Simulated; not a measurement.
# GaN₂ (quartet): PBE, r2SCAN, PBE0, B3LYP over vertical spin and charge gaps and displaced geometries, cc-pVDZ

How well do these functionals follow the top wave-function level for GaN₂ (quartet) over vertical spin and charge gaps and displaced geometries?

Computed with an electronic-structure code, Gaussian basis. Level: cc-pVDZ, all electrons in the functionals.

Plan: PBE, r2SCAN, PBE0, B3LYP, at charge 0, quartet; charge 0, doublet; charge 0, sextet; charge 1, triplet; charge 1, quintet; displaced geometry v1; displaced geometry v2.

44 further runs of the same task are left out: 16 for a known fault of the program, 12 that didn't finish, 16 set aside as unsound or not needed.

## Step 1: The geometry

The geometry is a PBE0/def2-TZVP stationary point (not a proven minimum). No spin-orbit coupling is included. The filled d shell of Ga may be among the frozen orbitals whatever the setting's name suggests; the logs give the count.

3 atoms, charge 0, spin multiplicity 4.

Atoms are counted from 1 here; the program's logs count them from 0.

Bond lengths: N1–Ga2 1.807 Å, Ga2–N3 1.807 Å. Angles: N1–Ga2–N3 180.0°.

No dispersion term is added. B3LYP takes the VWN-RPA correlation.

The geometry shown and the zero of energy belong to the point charge 0, quartet. The yardstick, UCCSD(T), and other wave-function levels (R restricted, U unrestricted, valence and pair active spaces) come from earlier runs.

## Step 2: PBE, charge 0, quartet

The input, in.yaml:

```yaml
crystal:
  periodic: [false, false, false]
  atoms:
    - {symbol: N, position_ang: [0.000000, 0.000000, 1.806600]}
    - {symbol: Ga, position_ang: [0.000000, 0.000000, 0.000000]}
    - {symbol: N, position_ang: [0.000000, 0.000000, -1.806600]}
basis:
  gaussian: {orbitals: cc-pVDZ}
magnetization: {spin_polarized: true, initial_magnetization: 3}
hamiltonian: {xc: {name: PBE}}
output: {orbitals: {seedname: orbitals}}
```

Run with:

```sh
$ dft run in.yaml --threads 1 --pin off --events-out ev --progress --plain --max-ram 2393MiB
```

The log of the run, cut to the lines that bear on the results:

```text
Functional definition: PBE
  name "PBE"
  cite "Perdew, Burke & Ernzerhof, Phys. Rev. Lett. 77, 3865 (1996) doi:10.1103/PhysRevLett.77.3865"
  parent pbe
[...]
596 factors; integrals over basis functions are off by at most 2.9e-4 eV
[...]
mean field -55339.39225104 eV, -2033.6851548383 hartree, gradient 4.3e-6 eV, S^2 3.791859; 10 other end points of the search recorded, 0 dependent functions left out
reference -55339.39228427 eV, -2033.6851560597 hartree; 24, 21 occupied and 31, 34 virtual orbitals, 596 factors
Total energy: -55339.39228427 eV, -2033.6851560597 hartree
```

Wall time 7 s (1 thread of Arm Neoverse V1, shared host).

From the report: ⟨S²⟩ of the determinant 3.792 (pure quartet: 3.75).

## Step 3: PBE, charge 0, doublet

in.yaml, as its differences from that of step 2:

```diff
@@ -8,3 +8,3 @@
   gaussian: {orbitals: cc-pVDZ}
-magnetization: {spin_polarized: true, initial_magnetization: 3}
+magnetization: {spin_polarized: true, initial_magnetization: 1}
 hamiltonian: {xc: {name: PBE}}
```

Launched as before.

The log of the run, cut to the lines that bear on the results:

```text
Functional definition: PBE
  name "PBE"
  cite "Perdew, Burke & Ernzerhof, Phys. Rev. Lett. 77, 3865 (1996) doi:10.1103/PhysRevLett.77.3865"
  parent pbe
[...]
596 factors; integrals over basis functions are off by at most 2.9e-4 eV
[...]
mean field -55339.29206869 eV, -2033.6814732050 hartree, gradient 8.3e-6 eV, S^2 1.655704; 24 other end points of the search recorded, 0 dependent functions left out
reference -55339.29210144 eV, -2033.6814744086 hartree; 23, 22 occupied and 32, 33 virtual orbitals, 596 factors
Total energy: -55339.29210144 eV, -2033.6814744086 hartree
```

Run time: 22 s. Hardware: 1 thread of Arm Neoverse V1, shared host.

From the report: ⟨S²⟩ of the determinant 1.656 (pure doublet: 0.75). The determinant is far from a pure spin state, so its energy mixes those of several spin states (harmless only where they are near-degenerate, as at dissociation).

From charge 0, quartet: +2.3 kcal/mol.

## Step 4: PBE, charge 0, sextet

in.yaml, as its differences from that of step 3:

```diff
@@ -8,3 +8,3 @@
   gaussian: {orbitals: cc-pVDZ}
-magnetization: {spin_polarized: true, initial_magnetization: 1}
+magnetization: {spin_polarized: true, initial_magnetization: 5}
 hamiltonian: {xc: {name: PBE}}
```

Launched as before.

The log of the run, cut to the lines that bear on the results:

```text
Functional definition: PBE
  name "PBE"
  cite "Perdew, Burke & Ernzerhof, Phys. Rev. Lett. 77, 3865 (1996) doi:10.1103/PhysRevLett.77.3865"
  parent pbe
[...]
596 factors; integrals over basis functions are off by at most 2.9e-4 eV
[...]
mean field -55336.28518203 eV, -2033.5709721582 hartree, gradient 6.9e-6 eV, S^2 8.755722; 10 other end points of the search recorded, 0 dependent functions left out
reference -55336.28521712 eV, -2033.5709734477 hartree; 25, 20 occupied and 30, 35 virtual orbitals, 596 factors
Total energy: -55336.28521712 eV, -2033.5709734477 hartree
```

It took 8 s on 1 thread of Arm Neoverse V1, shared host.

From the report: ⟨S²⟩ of the determinant 8.756 (pure sextet: 8.75).

From charge 0, quartet: +71.7 kcal/mol.

## Step 5: PBE, charge 1, triplet

in.yaml, as its differences from that of step 4:

```diff
@@ -8,3 +8,4 @@
   gaussian: {orbitals: cc-pVDZ}
-magnetization: {spin_polarized: true, initial_magnetization: 5}
+total_charge: 1
+magnetization: {spin_polarized: true, initial_magnetization: 2}
 hamiltonian: {xc: {name: PBE}}
```

The command is unchanged.

The log of the run, cut to the lines that bear on the results:

```text
Functional definition: PBE
  name "PBE"
  cite "Perdew, Burke & Ernzerhof, Phys. Rev. Lett. 77, 3865 (1996) doi:10.1103/PhysRevLett.77.3865"
  parent pbe
[...]
596 factors; integrals over basis functions are off by at most 2.9e-4 eV
[...]
mean field -55329.68466102 eV, -2033.3284074851 hartree, gradient 2.1e-5 eV, S^2 2.934401; 19 other end points of the search recorded, 0 dependent functions left out
reference -55329.68469549 eV, -2033.3284087520 hartree; 23, 21 occupied and 32, 34 virtual orbitals, 596 factors
Total energy: -55329.68469549 eV, -2033.3284087520 hartree
```

Wall time 19 s (1 thread of Arm Neoverse V1, shared host).

From the report: ⟨S²⟩ of the determinant 2.934 (pure triplet: 2.00). The determinant is far from a pure spin state, so its energy mixes those of several spin states (harmless only where they are near-degenerate, as at dissociation).

From charge 0, quartet: +223.9 kcal/mol.

## Step 6: PBE, charge 1, quintet

in.yaml, as its differences from that of step 5:

```diff
@@ -9,3 +9,3 @@
 total_charge: 1
-magnetization: {spin_polarized: true, initial_magnetization: 2}
+magnetization: {spin_polarized: true, initial_magnetization: 4}
 hamiltonian: {xc: {name: PBE}}
```

The command is unchanged.

The log of the run, cut to the lines that bear on the results:

```text
Functional definition: PBE
  name "PBE"
  cite "Perdew, Burke & Ernzerhof, Phys. Rev. Lett. 77, 3865 (1996) doi:10.1103/PhysRevLett.77.3865"
  parent pbe
[...]
596 factors; integrals over basis functions are off by at most 2.9e-4 eV
[...]
mean field -55330.10868862 eV, -2033.3439902120 hartree, gradient 3.0e-5 eV, S^2 6.006280; 4 other end points of the search recorded, 0 dependent functions left out
reference -55330.10872513 eV, -2033.3439915537 hartree; 24, 20 occupied and 31, 35 virtual orbitals, 596 factors
Total energy: -55330.10872513 eV, -2033.3439915537 hartree
```

Wall time 3 s (1 thread of Arm Neoverse V1, shared host).

From the report: ⟨S²⟩ of the determinant 6.006 (pure quintet: 6.00).

From charge 0, quartet: +214.1 kcal/mol.

## Step 7: PBE, displaced geometry v1

The input, in.yaml:

```yaml
crystal:
  periodic: [false, false, false]
  atoms:
    - {symbol: N, position_ang: [-0.015433, -0.009008, 1.828240]}
    - {symbol: Ga, position_ang: [-0.016266, -0.025151, 0.010487]}
    - {symbol: N, position_ang: [0.031698, 0.034159, -1.838727]}
basis:
  gaussian: {orbitals: cc-pVDZ}
magnetization: {spin_polarized: true, initial_magnetization: 3}
hamiltonian: {xc: {name: PBE}}
output: {orbitals: {seedname: orbitals}}
```

Launched as before.

The log of the run, cut to the lines that bear on the results:

```text
Functional definition: PBE
  name "PBE"
  cite "Perdew, Burke & Ernzerhof, Phys. Rev. Lett. 77, 3865 (1996) doi:10.1103/PhysRevLett.77.3865"
  parent pbe
[...]
596 factors; integrals over basis functions are off by at most 3.2e-4 eV
[...]
mean field -55339.41230138 eV, -2033.6858916749 hartree, gradient 7.0e-7 eV, S^2 3.794863; 8 other end points of the search recorded, 0 dependent functions left out
reference -55339.41233450 eV, -2033.6858928921 hartree; 24, 21 occupied and 31, 34 virtual orbitals, 596 factors
Total energy: -55339.41233450 eV, -2033.6858928921 hartree
```

Wall time 15 s (1 thread of Arm Neoverse V1, shared host).

From the report: ⟨S²⟩ of the determinant 3.795 (pure quartet: 3.75).

From charge 0, quartet: -0.5 kcal/mol.

## Step 8: PBE, displaced geometry v2

The input, in.yaml:

```yaml
crystal:
  periodic: [false, false, false]
  atoms:
    - {symbol: N, position_ang: [0.084376, 0.005225, 1.801598]}
    - {symbol: Ga, position_ang: [-0.080498, 0.013599, 0.006591]}
    - {symbol: N, position_ang: [-0.003878, -0.018825, -1.808189]}
basis:
  gaussian: {orbitals: cc-pVDZ}
magnetization: {spin_polarized: true, initial_magnetization: 3}
hamiltonian: {xc: {name: PBE}}
output: {orbitals: {seedname: orbitals}}
```

Launched as before.

The log of the run, cut to the lines that bear on the results:

```text
Functional definition: PBE
  name "PBE"
  cite "Perdew, Burke & Ernzerhof, Phys. Rev. Lett. 77, 3865 (1996) doi:10.1103/PhysRevLett.77.3865"
  parent pbe
[...]
596 factors; integrals over basis functions are off by at most 2.9e-4 eV
[...]
mean field -55339.38454354 eV, -2033.6848715931 hartree, gradient 2.6e-6 eV, S^2 3.792765; 10 other end points of the search recorded, 0 dependent functions left out
reference -55339.38457695 eV, -2033.6848728209 hartree; 24, 21 occupied and 31, 34 virtual orbitals, 596 factors
Total energy: -55339.38457695 eV, -2033.6848728209 hartree
```

Run time: 20 s. Hardware: 1 thread of Arm Neoverse V1, shared host.

From the report: ⟨S²⟩ of the determinant 3.793 (pure quartet: 3.75).

From charge 0, quartet: +0.2 kcal/mol.

## Step 9: r2SCAN, charge 0, quartet

The input, in.yaml:

```yaml
crystal:
  periodic: [false, false, false]
  atoms:
    - {symbol: N, position_ang: [0.000000, 0.000000, 1.806600]}
    - {symbol: Ga, position_ang: [0.000000, 0.000000, 0.000000]}
    - {symbol: N, position_ang: [0.000000, 0.000000, -1.806600]}
basis:
  gaussian: {orbitals: cc-pVDZ}
magnetization: {spin_polarized: true, initial_magnetization: 3}
hamiltonian: {xc: {name: r2SCAN}}
```

Same command.

The log of the run, cut to the lines that bear on the results:

```text
Functional definition: r2SCAN
  name "r2SCAN"
  cite "Furness, Kaplan, Ning, Perdew & Sun, J. Phys. Chem. Lett. 11, 8208 (2020) doi:10.1021/acs.jpclett.0c02405"
  cite "Furness, Kaplan, Ning, Perdew & Sun, J. Phys. Chem. Lett. 11, 9248 (2020) doi:10.1021/acs.jpclett.0c03077"
  parent r2scan
[...]
596 factors; integrals over basis functions are off by at most 2.9e-4 eV
[...]
mean field -55348.79652118 eV, -2034.0307553918 hartree, gradient 4.0e-5 eV, S^2 3.846626; 11 other end points of the search recorded, 0 dependent functions left out
reference -55348.79653424 eV, -2034.0307558716 hartree; 24, 21 occupied and 31, 34 virtual orbitals, 596 factors
Total energy: -55348.79653424 eV, -2034.0307558716 hartree
```

It took 22 s on 1 thread of Arm Neoverse V1, shared host.

From the report: ⟨S²⟩ of the determinant 3.847 (pure quartet: 3.75).

## Step 10: r2SCAN, charge 0, doublet

in.yaml, as its differences from that of step 9:

```diff
@@ -8,3 +8,4 @@
   gaussian: {orbitals: cc-pVDZ}
-magnetization: {spin_polarized: true, initial_magnetization: 3}
+magnetization: {spin_polarized: true, initial_magnetization: 1}
 hamiltonian: {xc: {name: r2SCAN}}
+output: {forces: true}
```

Same command.

The log of the run:

```text
Functional definition: r2SCAN
  name "r2SCAN"
  cite "Furness, Kaplan, Ning, Perdew & Sun, J. Phys. Chem. Lett. 11, 8208 (2020) doi:10.1021/acs.jpclett.0c02405"
  cite "Furness, Kaplan, Ning, Perdew & Sun, J. Phys. Chem. Lett. 11, 9248 (2020) doi:10.1021/acs.jpclett.0c03077"
  parent r2scan
  parameter k0 = 0.174
  parameter k1 = 0.065
  parameter a1 = 4.9479
  exchange = r2scan_x(k0 = k0, k1 = k1, a1 = a1)
  correlation = r2scan_c
596 factors; integrals over basis functions are off by at most 2.9e-4 eV
mean field evaluation 1: about -55342.0275 eV, gradient 3.2e1 eV
mean field evaluation 2: about -55314.0490 eV, gradient 7.3e1 eV
mean field evaluation 4: about -55348.1198 eV, gradient 1.7e0 eV
mean field evaluation 8: about -55348.1671 eV, gradient 2.4e-1 eV
mean field evaluation 16: about -55348.1676 eV, gradient 6.2e-5 eV
mean field evaluation 32: about -55254.8476 eV, gradient 9.2e1 eV
mean field evaluation 64: about -55348.6123 eV, gradient 4.6e-1 eV
mean field evaluation 96: about -55348.1676 eV, gradient 8.9e-5 eV
mean field evaluation 128: about -55346.9738 eV, gradient 9.7e-6 eV
mean field evaluation 160: about -55347.9148 eV, gradient 5.0e0 eV
mean field evaluation 192: about -55348.3056 eV, gradient 1.1e0 eV
mean field -55348.61557485 eV, -2034.0241057365 hartree, gradient 1.9e-6 eV, S^2 1.749132; 21 other end points of the search recorded, 0 dependent functions left out
the calculation of the forces begins
reference -55348.61558788 eV, -2034.0241062155 hartree; 23, 22 occupied and 32, 33 virtual orbitals, 596 factors
WARN: the results are in doubt because the forces break the atoms' symmetry
Total energy: -55348.61558788 eV, -2034.0241062155 hartree
Atom 0 at     0.000000     0.000000     1.806600 Å, force    -0.000000     0.000000     0.752988 eV/Å
Atom 1 at     0.000000     0.000000     0.000000 Å, force    -0.000000    -0.000000    -1.239244 eV/Å
Atom 2 at     0.000000     0.000000    -1.806600 Å, force    -0.000000     0.000000     0.486257 eV/Å
Dipole moment:     0.000000     0.000000     0.159321 e Å
In doubt: the forces break the atoms' symmetry
```

Run time: 59 s. Hardware: 1 thread of Arm Neoverse V1, shared host.

From the report: ⟨S²⟩ of the determinant 1.749 (pure doublet: 0.75). The determinant is far from a pure spin state, so its energy mixes those of several spin states (harmless only where they are near-degenerate, as at dissociation). Mind the lines of doubt at the end of the log.

From charge 0, quartet: +4.2 kcal/mol.

## Step 11: r2SCAN, charge 0, sextet

in.yaml, as its differences from that of step 10:

```diff
@@ -8,4 +8,3 @@
   gaussian: {orbitals: cc-pVDZ}
-magnetization: {spin_polarized: true, initial_magnetization: 1}
+magnetization: {spin_polarized: true, initial_magnetization: 5}
 hamiltonian: {xc: {name: r2SCAN}}
-output: {forces: true}
```

The command is unchanged.

The log of the run, cut to the lines that bear on the results:

```text
Functional definition: r2SCAN
  name "r2SCAN"
  cite "Furness, Kaplan, Ning, Perdew & Sun, J. Phys. Chem. Lett. 11, 8208 (2020) doi:10.1021/acs.jpclett.0c02405"
  cite "Furness, Kaplan, Ning, Perdew & Sun, J. Phys. Chem. Lett. 11, 9248 (2020) doi:10.1021/acs.jpclett.0c03077"
  parent r2scan
[...]
596 factors; integrals over basis functions are off by at most 2.9e-4 eV
[...]
mean field -55345.94191449 eV, -2033.9258505308 hartree, gradient 6.3e-6 eV, S^2 8.764124; 8 other end points of the search recorded, 0 dependent functions left out
reference -55345.94192692 eV, -2033.9258509874 hartree; 25, 20 occupied and 30, 35 virtual orbitals, 596 factors
Total energy: -55345.94192692 eV, -2033.9258509874 hartree
```

It took 20 s on 1 thread of Arm Neoverse V1, shared host.

From the report: ⟨S²⟩ of the determinant 8.764 (pure sextet: 8.75).

From charge 0, quartet: +65.8 kcal/mol.

## Step 12: r2SCAN, charge 1, triplet

in.yaml, as its differences from that of step 11:

```diff
@@ -8,3 +8,4 @@
   gaussian: {orbitals: cc-pVDZ}
-magnetization: {spin_polarized: true, initial_magnetization: 5}
+total_charge: 1
+magnetization: {spin_polarized: true, initial_magnetization: 2}
 hamiltonian: {xc: {name: r2SCAN}}
```

Same command.

The log of the run, cut to the lines that bear on the results:

```text
Functional definition: r2SCAN
  name "r2SCAN"
  cite "Furness, Kaplan, Ning, Perdew & Sun, J. Phys. Chem. Lett. 11, 8208 (2020) doi:10.1021/acs.jpclett.0c02405"
  cite "Furness, Kaplan, Ning, Perdew & Sun, J. Phys. Chem. Lett. 11, 9248 (2020) doi:10.1021/acs.jpclett.0c03077"
  parent r2scan
[...]
596 factors; integrals over basis functions are off by at most 2.9e-4 eV
[...]
mean field -55339.26463064 eV, -2033.6804648752 hartree, gradient 2.0e-5 eV, S^2 2.979326; 18 other end points of the search recorded, 0 dependent functions left out
reference -55339.26464366 eV, -2033.6804653536 hartree; 23, 21 occupied and 32, 34 virtual orbitals, 596 factors
Total energy: -55339.26464366 eV, -2033.6804653536 hartree
```

It took 54 s on 1 thread of Arm Neoverse V1, shared host.

From the report: ⟨S²⟩ of the determinant 2.979 (pure triplet: 2.00). The determinant is far from a pure spin state, so its energy mixes those of several spin states (harmless only where they are near-degenerate, as at dissociation).

From charge 0, quartet: +219.8 kcal/mol.

## Step 13: r2SCAN, charge 1, quintet

in.yaml, as its differences from that of step 12:

```diff
@@ -9,3 +9,3 @@
 total_charge: 1
-magnetization: {spin_polarized: true, initial_magnetization: 2}
+magnetization: {spin_polarized: true, initial_magnetization: 4}
 hamiltonian: {xc: {name: r2SCAN}}
```

The command is unchanged.

The log of the run, cut to the lines that bear on the results:

```text
Functional definition: r2SCAN
  name "r2SCAN"
  cite "Furness, Kaplan, Ning, Perdew & Sun, J. Phys. Chem. Lett. 11, 8208 (2020) doi:10.1021/acs.jpclett.0c02405"
  cite "Furness, Kaplan, Ning, Perdew & Sun, J. Phys. Chem. Lett. 11, 9248 (2020) doi:10.1021/acs.jpclett.0c03077"
  parent r2scan
[...]
596 factors; integrals over basis functions are off by at most 2.9e-4 eV
[...]
mean field -55339.67258363 eV, -2033.6954568710 hartree, gradient 1.3e-5 eV, S^2 6.011847; 5 other end points of the search recorded, 0 dependent functions left out
reference -55339.67259681 eV, -2033.6954573555 hartree; 24, 20 occupied and 31, 35 virtual orbitals, 596 factors
Total energy: -55339.67259681 eV, -2033.6954573555 hartree
```

It took 9.5 s on 1 thread of Arm Neoverse V1, shared host.

From the report: ⟨S²⟩ of the determinant 6.012 (pure quintet: 6.00).

From charge 0, quartet: +210.4 kcal/mol.

## Step 14: r2SCAN, displaced geometry v1

The input, in.yaml:

```yaml
crystal:
  periodic: [false, false, false]
  atoms:
    - {symbol: N, position_ang: [-0.015433, -0.009008, 1.828240]}
    - {symbol: Ga, position_ang: [-0.016266, -0.025151, 0.010487]}
    - {symbol: N, position_ang: [0.031698, 0.034159, -1.838727]}
basis:
  gaussian: {orbitals: cc-pVDZ}
magnetization: {spin_polarized: true, initial_magnetization: 3}
hamiltonian: {xc: {name: r2SCAN}}
```

Same command.

The log of the run, cut to the lines that bear on the results:

```text
Functional definition: r2SCAN
  name "r2SCAN"
  cite "Furness, Kaplan, Ning, Perdew & Sun, J. Phys. Chem. Lett. 11, 8208 (2020) doi:10.1021/acs.jpclett.0c02405"
  cite "Furness, Kaplan, Ning, Perdew & Sun, J. Phys. Chem. Lett. 11, 9248 (2020) doi:10.1021/acs.jpclett.0c03077"
  parent r2scan
[...]
596 factors; integrals over basis functions are off by at most 3.2e-4 eV
[...]
mean field -55348.79788239 eV, -2034.0308054153 hartree, gradient 3.3e-6 eV, S^2 3.854068; 7 other end points of the search recorded, 0 dependent functions left out
reference -55348.79789537 eV, -2034.0308058920 hartree; 24, 21 occupied and 31, 34 virtual orbitals, 596 factors
Total energy: -55348.79789537 eV, -2034.0308058920 hartree
```

Wall time 43 s (1 thread of Arm Neoverse V1, shared host).

From the report: ⟨S²⟩ of the determinant 3.854 (pure quartet: 3.75).

From charge 0, quartet: 0.0 kcal/mol.

## Step 15: r2SCAN, displaced geometry v2

The input, in.yaml:

```yaml
crystal:
  periodic: [false, false, false]
  atoms:
    - {symbol: N, position_ang: [0.084376, 0.005225, 1.801598]}
    - {symbol: Ga, position_ang: [-0.080498, 0.013599, 0.006591]}
    - {symbol: N, position_ang: [-0.003878, -0.018825, -1.808189]}
basis:
  gaussian: {orbitals: cc-pVDZ}
magnetization: {spin_polarized: true, initial_magnetization: 3}
hamiltonian: {xc: {name: r2SCAN}}
output: {forces: true}
```

The command is unchanged.

The log of the run:

```text
Functional definition: r2SCAN
  name "r2SCAN"
  cite "Furness, Kaplan, Ning, Perdew & Sun, J. Phys. Chem. Lett. 11, 8208 (2020) doi:10.1021/acs.jpclett.0c02405"
  cite "Furness, Kaplan, Ning, Perdew & Sun, J. Phys. Chem. Lett. 11, 9248 (2020) doi:10.1021/acs.jpclett.0c03077"
  parent r2scan
  parameter k0 = 0.174
  parameter k1 = 0.065
  parameter a1 = 4.9479
  exchange = r2scan_x(k0 = k0, k1 = k1, a1 = a1)
  correlation = r2scan_c
596 factors; integrals over basis functions are off by at most 2.9e-4 eV
mean field evaluation 1: about -55342.9688 eV, gradient 3.3e1 eV
mean field evaluation 2: about -55308.2906 eV, gradient 7.8e1 eV
mean field evaluation 4: about -55342.7273 eV, gradient 3.0e1 eV
mean field evaluation 8: about -55348.7871 eV, gradient 3.2e-1 eV
mean field evaluation 16: about -55348.7865 eV, gradient 6.4e-4 eV
mean field evaluation 32: about -55348.7868 eV, gradient 2.0e-3 eV
mean field evaluation 64: about -55348.7876 eV, gradient 1.4e-7 eV
mean field evaluation 96: about -55348.7865 eV, gradient 5.6e-4 eV
mean field evaluation 128: about -55348.7875 eV, gradient 9.3e-3 eV
mean field -55348.78764896 eV, -2034.0304293436 hartree, gradient 4.2e-11 eV, S^2 3.849356; 8 other end points of the search recorded, 0 dependent functions left out
the calculation of the forces begins
reference -55348.78766205 eV, -2034.0304298248 hartree; 24, 21 occupied and 31, 34 virtual orbitals, 596 factors
Total energy: -55348.78766205 eV, -2034.0304298248 hartree
Atom 0 at     0.084376     0.005225     1.801598 Å, force    -0.040465     0.011905     0.473920 eV/Å
Atom 1 at    -0.080498     0.013599     0.006591 Å, force     0.113209    -0.021494    -0.229121 eV/Å
Atom 2 at    -0.003878    -0.018825    -1.808189 Å, force    -0.072744     0.009588    -0.244798 eV/Å
Dipole moment:    -0.063550     0.010560    -0.011155 e Å
```

Run time: 72 s. Hardware: 1 thread of Arm Neoverse V1, shared host.

From the report: ⟨S²⟩ of the determinant 3.849 (pure quartet: 3.75).

From charge 0, quartet: +0.2 kcal/mol.

[end of part 1 of 3]
